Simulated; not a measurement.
Write the native input for the program that does the following.

```yaml
Task: single point
Functional: PBE
Potentials_or_basis: built-in PAW
Cutoff: "420 eV (not typed: the program's choice for these potentials)"
k_mesh: 8 × 8 × 8
Occupations: fermi-dirac, width 0.05 eV
Spin: no spin polarisation
```

The system is ZrBrO.

```
Zr Br O
1.0
     1.87747    1.08396    9.64259
    -1.87747    1.08396    9.64259
     0.00000   -2.16791    9.64259
Zr Br O
2 2 2
Direct
  0.86183 0.88287 0.88338
  0.12533 0.12300 0.12204
  0.60988 0.60617 0.60449
  0.39174 0.39609 0.38907
  0.80789 0.80893 0.79097
  0.20962 0.19216 0.19944
```

The cell comes from a database or a generator and needn't be the stable form of this composition.

The cell isn't the ideal one: atoms moved at random, drawn with an rms of 0.05 Å.

One way to write it, as run:

input.yaml

```yaml
crystal:
  lattice:
    - [1.8774669304, 1.0839560377, 9.6425924708]
    - [-1.8774669304, 1.0839560377, 9.6425924708]
    - [0.0, -2.1679120754, 9.6425924708]
  atoms:
    - { symbol: Zr, position: [0.861832, 0.882865, 0.883375] }
    - { symbol: Zr, position: [0.125334, 0.123003, 0.122035] }
    - { symbol: Br, position: [0.609876, 0.606169, 0.604487] }
    - { symbol: Br, position: [0.391743, 0.396089, 0.389072] }
    - { symbol: O, position: [0.807893, 0.808926, 0.790969] }
    - { symbol: O, position: [0.209618, 0.192159, 0.199443] }
hamiltonian:
  xc: pbe
  pseudopotentials: { kind: paw }
kpoints:
  mp_grid: { grid: [8, 8, 8] }
scf:
  occupations: { method: fermi_dirac, width: 0.05 }
output:
  forces: true
  stress: true
  eigenvalues: true
```

Potentials or basis: built-in PAW.

The run is started by

```bash
$ dft run input.yaml --threads 2 --pin off --max-ram 5120MiB --backend cpu --events-out ev --progress --plain --runs-dir out
```

Results of the run:

- Pressure: 0.0 GPa
- Largest force: 0.634 eV/Å
- Band gap on the k mesh: none (metal or under the smearing width)

Run time: 31 s on 2 threads of AMD EPYC 7B13 (Zen 3), on a shared host, peak memory 0.93 GiB.
